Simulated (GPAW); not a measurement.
Runs of GPAW 26.7.0 on LiRh. The structure is hexagonal, space group P-6m2 (No. 187). The conventional cell has a = 2.652 Å, b = 2.652 Å, c = 4.327 Å, α = 90.00°, β = 90.00°, γ = 120.00°. Around Rh (site symmetry -6m2) lie 6 Li at 2.65 Å and 6 Rh at 2.65 Å. Li (site symmetry -6m2) is surrounded by 6 Rh at 2.65 Å and 6 Li at 2.65 Å. The cell comes from a database or a generator and needn't be the stable form of this composition.

```csv
task,level,potentials or basis,spin,cell,optimizer,fmax,max steps,eigensolver,band path,pressure (GPa)
relaxation of cell and atoms,SCAN,"GPAW PAW data sets (gpaw-data 1.2.1), pw",off,relaxed,LBFGS,0.01 eV/Å,40,-,-,0.0
band structure,revTPSS,"GPAW PAW data sets (gpaw-data 1.2.1), pw","SOC, no magnetisation",as given,-,-,-,davidson,"GMKGALHA,LM,KH",0.0
band structure,PBEsol,"PAW data sets generated in the run's folder for this functional, pw","SOC, no magnetisation",as given,-,-,-,-,"GMKGALHA,LM,KH",(a)
band structure,LDA,"the program's PAW data sets (release 1.2.1) made for this functional, other valence, pw",off,as given,-,-,-,-,"GMKGALHA,LM,KH",-4.0
```

Alike in all rows: k mesh 8 × 8 × 5; cutoff (eV) 800; smearing fermi-dirac 0.05 eV.

Task: Estimate the missing entries.

Result: (a) -1.8.

Caveats: the PAW data sets were made with another functional, which shifts forces and pressure a little (some runs); spin-orbit coupling was added after a scalar SCF, so levels and gaps hold it while energy, forces, pressure and moments don't (some runs); the real-space grid changes only in steps as the cell moves (some runs).

Not every run made on this cell is shown here.

Wall times with 2 atoms in the input: PBEsol band structure, 26 s; LDA band structure, 31 s; revTPSS band structure, 2.2 min; SCAN cell relaxation, 3.1 min. They ran on one thread of various Arm Neoverse and Intel Xeon processors. This isn't a like-for-like benchmark. The hosts were shared, so the times are rough.
